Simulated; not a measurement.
# GaBr+ (doublet): one geometry, many settings at distance Ga1–Br2 = 5.960 Å

What do other methods and options give for GaBr+ (doublet) at this geometry, and how long do they take?

Method: the settings change from run to run; program: unnamed code, Gaussian basis.

18 further runs of the same task are left out: 6 for a known fault of the program, 9 that didn't finish, 3 set aside as unsound or not needed.

## (1) What is computed

The geometry derives from a PBE0/def2-TZVP stationary point (not a proven minimum). One bond is set to the value named and the two fragments are kept rigid. No spin-orbit coupling is included. The filled d shell of Ga, Br may be among the frozen orbitals whatever the setting's name suggests; the logs give the count.

2 atoms, charge 1, spin multiplicity 2.

Atoms are counted from 1 here; the program's logs count them from 0.

No contacts short enough for the rule that draws bonds.

## (2) NEVPT4(SD)(1,2)/STO-3G

in.yaml

```yaml
crystal:
  periodic: [false, false, false]
  atoms:
    - {symbol: Ga, position_ang: [0.000000, 0.000000, 0.000000]}
    - {symbol: Br, position_ang: [0.000000, 0.000000, 5.960000]}
basis:
  gaussian: {orbitals: STO-3G}
total_charge: 1
magnetization: {spin_polarized: false, initial_magnetization: 1}
correlation: {method: fic_nevpt4_sd, electrons: outside_noble_gas, active_space: {window: {electrons: 1, orbitals: 2}}}
scf: {lower_state_search: light}
```

On the command line:

```
> dft run in.yaml --threads 1 --pin off --events-out ev --progress --plain --max-ram 2393MiB
```

Output:

```text
Functional definition: HF
  name "HF"
  cite "Fock, Z. Phys. 61, 126 (1930) doi:10.1007/BF01340294"
  parent pbe
  exchange = exact_x
  correlation = 0
339 factors; integrals over basis functions are off by at most 2.6e-6 eV
mean field evaluation 1: about -120950.4733 eV, gradient 2.2e1 eV
mean field evaluation 2: about -120950.4733 eV, gradient 2.2e1 eV
mean field evaluation 4: about -120925.6053 eV, gradient 3.1e1 eV
mean field evaluation 8: about -120959.0619 eV, gradient 5.7e0 eV
mean field evaluation 16: about -120959.5853 eV, gradient 6.5e-1 eV
mean field evaluation 32: about -120959.9862 eV, gradient 4.4e-4 eV
mean field evaluation 64: about -120957.0493 eV, gradient 9.5e0 eV
mean field evaluation 96: about -120957.6328 eV, gradient 1.0e-1 eV
mean field evaluation 128: about -120961.7787 eV, gradient 1.9e-3 eV
mean field evaluation 160: about -120961.7790 eV, gradient 2.6e-2 eV
mean field evaluation 192: about -120959.8308 eV, gradient 5.6e-1 eV
mean field evaluation 224: about -120959.7713 eV, gradient 4.2e-1 eV
mean field evaluation 256: about -120961.7698 eV, gradient 5.1e-1 eV
mean field evaluation 288: about -120961.7553 eV, gradient 6.4e-1 eV
mean field evaluation 320: about -120957.6538 eV, gradient 6.8e-1 eV
mean field evaluation 352: about -120959.9181 eV, gradient 5.7e-3 eV
mean field evaluation 384: about -120961.7402 eV, gradient 2.5e-2 eV
mean field evaluation 416: about -120961.7790 eV, gradient 7.2e-3 eV
mean field -120961.77917346 eV, -4445.2633937861 hartree, gradient 5.8e-6 eV, S^2 0.750000; 29 other end points of the search recorded, 0 dependent functions left out
reference -120961.77856279 eV, -4445.2633713441 hartree; 33, 32 occupied and 3, 4 virtual orbitals, 339 factors
state -120961.77917347 eV, -4445.2633937861 hartree
state -120961.77917347 eV, -4445.2633937861 hartree; corrected -120962.66948673 eV, -4445.2961121952 hartree
state -120961.77856279 eV, -4445.2633713441 hartree
state -120961.77856279 eV, -4445.2633713441 hartree; corrected -120962.66319515 eV, -4445.2958809837 hartree
state -120961.77917347 eV, -4445.2633937861 hartree; corrected -120962.66948673 eV, -4445.2961121952 hartree
state -120961.77871612 eV, -4445.2633769789 hartree
state -120961.77871612 eV, -4445.2633769789 hartree; corrected -120962.66334366 eV, -4445.2958864414 hartree
state -120961.77917347 eV, -4445.2633937861 hartree; corrected -120962.66948673 eV, -4445.2961121952 hartree
the orbitals are reached from a further start. From the first start the search ends at -120961.77856279 eV, -4445.2633713441 hartree
WARN: 1 active orbitals are nearly empty or full. The corrections depend on them more than the energy does, and are more stable in an active space without them
Total energy: -120962.66948673 eV, -4445.2961121952 hartree
```

Run time: 34 s. Hardware: 1 thread of Arm Neoverse V1, shared host.

From the report: 2 determinants; active occupations 1.00, 0.00. The report marks this result as in doubt.

## (3) CCSD on UHF/cc-pVTZ

in.yaml

```yaml
crystal:
  periodic: [false, false, false]
  atoms:
    - {symbol: Ga, position_ang: [0.000000, 0.000000, 0.000000]}
    - {symbol: Br, position_ang: [0.000000, 0.000000, 5.960000]}
basis:
  gaussian: {orbitals: cc-pVTZ}
total_charge: 1
magnetization: {spin_polarized: true, initial_magnetization: 1}
correlation: {method: ccsd, electrons: outside_noble_gas}
scf: {lower_state_search: light}
```

The command is unchanged.

Output:

```text
Functional definition: HF
  name "HF"
  cite "Fock, Z. Phys. 61, 126 (1930) doi:10.1007/BF01340294"
  parent pbe
  exchange = exact_x
  correlation = 0
562 factors; integrals over basis functions are off by at most 7.8e-4 eV
mean field evaluation 1: about -122314.0616 eV, gradient 2.4e1 eV
mean field evaluation 2: about -122314.0631 eV, gradient 2.4e1 eV
mean field evaluation 4: about -122316.0815 eV, gradient 1.4e1 eV
mean field evaluation 8: about -122316.0817 eV, gradient 1.4e1 eV
mean field evaluation 16: about -122328.8349 eV, gradient 7.1e-5 eV
mean field evaluation 32: about -122328.8981 eV, gradient 3.2e-3 eV
mean field evaluation 64: about -122328.8349 eV, gradient 5.3e-5 eV
mean field evaluation 96: about -122328.8938 eV, gradient 2.2e-1 eV
mean field evaluation 128: about -122324.5234 eV, gradient 7.7e-1 eV
mean field evaluation 160: about -122328.8347 eV, gradient 1.0e-1 eV
mean field evaluation 192: about -122328.8268 eV, gradient 9.2e-1 eV
mean field evaluation 224: about -122323.8259 eV, gradient 2.1e-2 eV
mean field evaluation 256: about -122323.6360 eV, gradient 1.0e0 eV
mean field evaluation 288: about -122323.6451 eV, gradient 2.6e-2 eV
mean field evaluation 320: about -122323.6428 eV, gradient 5.5e-4 eV
mean field evaluation 352: about -122324.3238 eV, gradient 6.0e0 eV
mean field evaluation 384: about -122324.5224 eV, gradient 3.9e-1 eV
mean field evaluation 416: about -122323.2763 eV, gradient 8.3e-2 eV
mean field evaluation 448: about -122323.2685 eV, gradient 2.3e-2 eV
mean field -122328.89805995 eV, -4495.5040861981 hartree, gradient 1.9e-6 eV, S^2 0.758717; 9 other end points of the search recorded, 0 dependent functions left out
determinant -122328.89805995 eV, -4495.5040861981 hartree, with singles and doubles -122334.10598378 eV, -4495.6954738685 hartree
determinant -122328.83485666 eV, -4495.5017635201 hartree, with singles and doubles -122334.04582949 eV, -4495.6932632393 hartree
determinant -122328.89805995 eV, -4495.5040861981 hartree, with singles and doubles -122334.07108353 eV, -4495.6941913080 hartree
determinant -122328.83485666 eV, -4495.5017635201 hartree, with singles and doubles -122334.01107016 eV, -4495.6919858573 hartree
28 core orbitals not correlated: weight in the atoms' cores, before any rotation towards them, 1.000 or more for the frozen orbitals, at most 0.000 for the correlated occupied ones
reference -122328.89805995 eV, -4495.5040861981 hartree; 5, 4 occupied and 53, 54 virtual orbitals, 562 factors
second order -4.33890679 eV of doubles, -0.00000000 eV of singles
cycle   1  -5.17302166 eV  change    1.9e-6 eV  update   2.5e-6
Total energy: -122334.07108161 eV, -4495.6941912375 hartree
```

Run time: 29 s. Hardware: 1 thread of Arm Neoverse V1, shared host.

From the report: ⟨S²⟩ of the determinant 0.759 (pure doublet: 0.75); correlation -5.1730 eV; T1 0.006; largest double amplitude 0.10.

## (4) CISD/pcseg-2

in.yaml

```yaml
crystal:
  periodic: [false, false, false]
  atoms:
    - {symbol: Ga, position_ang: [0.000000, 0.000000, 0.000000]}
    - {symbol: Br, position_ang: [0.000000, 0.000000, 5.960000]}
basis:
  gaussian: {orbitals: pcseg-2, fitting: {mean_field: def2-universal-jkfit}}
total_charge: 1
magnetization: {spin_polarized: false, initial_magnetization: 1}
hamiltonian: {pseudopotentials: {relativity: scalar}}
correlation: {active_space: {ras: {orbitals: [4, 1, 53], electrons: 9, max_holes: 2, max_particles: 2}, fixed_orbitals: true}}
scf: {lower_state_search: full}
```

The command is unchanged.

Output:

```text
Functional definition: HF
  name "HF"
  cite "Fock, Z. Phys. 61, 126 (1930) doi:10.1007/BF01340294"
  parent pbe
  exchange = exact_x
  correlation = 0
532 factors; integrals over basis functions are off by at most 2.7e-1 eV
mean field evaluation 1: about -123400.1984 eV, gradient 3.4e1 eV
mean field evaluation 2: about -123223.8456 eV, gradient 9.7e1 eV
mean field evaluation 4: about -123415.2807 eV, gradient 1.0e0 eV
mean field evaluation 8: about -123415.2855 eV, gradient 2.6e-6 eV
mean field evaluation 16: about -123415.2239 eV, gradient 6.8e-7 eV
mean field evaluation 32: about -123415.2841 eV, gradient 1.7e-1 eV
mean field evaluation 64: about -123407.0188 eV, gradient 9.2e0 eV
mean field evaluation 96: about -123401.0440 eV, gradient 1.9e1 eV
mean field evaluation 128: about -123415.2641 eV, gradient 2.3e0 eV
mean field -123415.28552017 eV, -4535.4280889813 hartree, gradient 2.6e-6 eV, S^2 0.750000; 15 other end points of the search recorded, 0 dependent functions left out
reference -123415.28552017 eV, -4535.4280889813 hartree; 33, 32 occupied and 53, 54 virtual orbitals, 532 factors
state -123420.19724162 eV, -4535.6085914150 hartree
Total energy: -123420.19724162 eV, -4535.6085914150 hartree
Relativity: scalar
```

Run time: 19 s. Hardware: 1 thread of Arm Neoverse V1, shared host.

From the report: 31,730 determinants.

## (5) CASSCF(1,3)/STO-3G

in.yaml

```yaml
crystal:
  periodic: [false, false, false]
  atoms:
    - {symbol: Ga, position_ang: [0.000000, 0.000000, 0.000000]}
    - {symbol: Br, position_ang: [0.000000, 0.000000, 5.960000]}
basis:
  gaussian: {orbitals: STO-3G}
total_charge: 1
magnetization: {spin_polarized: false, initial_magnetization: 1}
correlation: {active_space: {window: {electrons: 1, orbitals: 3}, states: [{multiplicity: 2, weights: [1, 0.5]}], root: 0}}
```

The command is unchanged.

Output:

```text
Functional definition: HF
  name "HF"
  cite "Fock, Z. Phys. 61, 126 (1930) doi:10.1007/BF01340294"
  parent pbe
  exchange = exact_x
  correlation = 0
365 factors; integrals over basis functions are off by at most 4.1e-8 eV
mean field evaluation 1: about -120950.4732 eV, gradient 2.2e1 eV
mean field evaluation 2: about -120950.4733 eV, gradient 2.2e1 eV
mean field evaluation 4: about -120925.6048 eV, gradient 3.1e1 eV
mean field evaluation 8: about -120959.0619 eV, gradient 5.7e0 eV
mean field evaluation 16: about -120959.5852 eV, gradient 6.5e-1 eV
mean field evaluation 32: about -120959.9862 eV, gradient 8.7e-7 eV
mean field evaluation 64: about -120959.5228 eV, gradient 1.3e-6 eV
mean field evaluation 96: about -120956.7280 eV, gradient 8.8e0 eV
mean field evaluation 128: about -120961.6043 eV, gradient 3.4e0 eV
mean field evaluation 160: about -120961.6673 eV, gradient 3.1e0 eV
mean field evaluation 192: about -120960.0053 eV, gradient 1.7e1 eV
mean field evaluation 224: about -120959.9165 eV, gradient 2.7e-2 eV
mean field evaluation 256: about -120959.8617 eV, gradient 1.8e0 eV
mean field evaluation 288: about -120961.7792 eV, gradient 6.5e-4 eV
mean field evaluation 320: about -120961.7782 eV, gradient 1.9e-1 eV
mean field evaluation 352: about -120959.1873 eV, gradient 5.2e0 eV
mean field evaluation 384: about -120959.8005 eV, gradient 5.6e-1 eV
mean field evaluation 416: about -120961.7366 eV, gradient 2.2e-5 eV
mean field evaluation 448: about -120961.7788 eV, gradient 1.8e-3 eV
mean field -120961.77917337 eV, -4445.2633937827 hartree, gradient 2.2e-6 eV, S^2 0.750000; 31 other end points of the search recorded, 0 dependent functions left out
reference -120961.77917337 eV, -4445.2633937827 hartree; 33, 32 occupied and 3, 4 virtual orbitals, 365 factors
state -120961.72213600 eV, -4445.2612976979 hartree
state -120954.47901277 eV, -4444.9951178287 hartree
Total energy: -120961.72213600 eV, -4445.2612976979 hartree
```

Run time: 49 s. Hardware: 1 thread of Arm Neoverse V1, shared host.

From the report: 3 determinants; active occupations (of the averaged states) 0.67, 0.33, 0.00.

## (6) CISD/cc-pVTZ

in.yaml

```yaml
crystal:
  periodic: [false, false, false]
  atoms:
    - {symbol: Ga, position_ang: [0.000000, 0.000000, 0.000000]}
    - {symbol: Br, position_ang: [0.000000, 0.000000, 5.960000]}
basis:
  gaussian: {orbitals: cc-pVTZ}
total_charge: 1
magnetization: {spin_polarized: false, initial_magnetization: 1}
correlation: {active_space: {ras: {orbitals: [4, 1, 53], electrons: 9, max_holes: 2, max_particles: 2}, fixed_orbitals: true}}
accuracy: high
```

Same command.

Output:

```text
Functional definition: HF
  name "HF"
  cite "Fock, Z. Phys. 61, 126 (1930) doi:10.1007/BF01340294"
  parent pbe
  exchange = exact_x
  correlation = 0
938 factors; integrals over basis functions are off by at most 3.9e-9 eV
mean field evaluation 1: about -122313.9974 eV, gradient 3.4e1 eV
mean field evaluation 2: about -122314.0137 eV, gradient 3.4e1 eV
mean field evaluation 4: about -122328.6988 eV, gradient 4.6e0 eV
mean field evaluation 8: about -122328.7650 eV, gradient 2.8e-1 eV
mean field evaluation 16: about -122328.7654 eV, gradient 4.1e-7 eV
mean field evaluation 32: about -122328.7025 eV, gradient 2.2e-8 eV
mean field evaluation 64: about -122328.7063 eV, gradient 6.8e-1 eV
mean field evaluation 96: about -122328.7654 eV, gradient 3.0e-2 eV
mean field evaluation 128: about -122314.7108 eV, gradient 1.0e1 eV
mean field evaluation 160: about -122317.7183 eV, gradient 4.5e0 eV
mean field evaluation 192: about -122328.6937 eV, gradient 4.6e0 eV
mean field -122328.76538301 eV, -4495.4992104102 hartree, gradient 2.9e-8 eV, S^2 0.750000; 9 other end points of the search recorded, 0 dependent functions left out
reference -122328.76538301 eV, -4495.4992104102 hartree; 33, 32 occupied and 53, 54 virtual orbitals, 938 factors
state -122333.70898073 eV, -4495.6808842758 hartree
Total energy: -122333.70898073 eV, -4495.6808842758 hartree
```

Wall time 17 s (1 thread of Arm Neoverse V1, shared host).

From the report: 31,730 determinants.

## (7) All runs side by side

Where basis and cores are those of an earlier UCCSDT(Q)/cc-pVTZ run (-122334.2106 eV), and the state is the same kind, the miss against it is given. † marks a result that the program doubts.

```
                                         level         correlated  functions   energy (eV)  from UCCSDT(Q) (meV)  time
                      NEVPT4(SD)(1,2)/STO-3G †  outside noble gas         36  -120962.6695                        34 s
                           CCSD on UHF/cc-pVTZ  outside noble gas         86  -122334.0711                 139.5  29 s
                 CISD/pcseg-2 (relativity set)  outside noble gas         86  -123420.1972                        19 s
CASSCF(1,3)/STO-3G (lowest root of an average)                            36  -120961.7221                        49 s
                                  CISD/cc-pVTZ  outside noble gas         86  -122333.7090                 501.6  17 s
```

## (8) Summary of results

| quantity | value |
| --- | --- |
| runs | 5 |
| quickest | CISD/cc-pVTZ, 17 s |
| slowest | CASSCF(1,3)/STO-3G (lowest root of an average), 49 s |

Total energies in different bases, with other cores or another treatment of relativity can't be set against each other. CASSCF(1,3)/STO-3G (lowest root of an average) took 3 times as long as CISD/cc-pVTZ; the jobs differ in more than the method. Among the correlated runs with a miss given, it spans +140 to +502 meV.
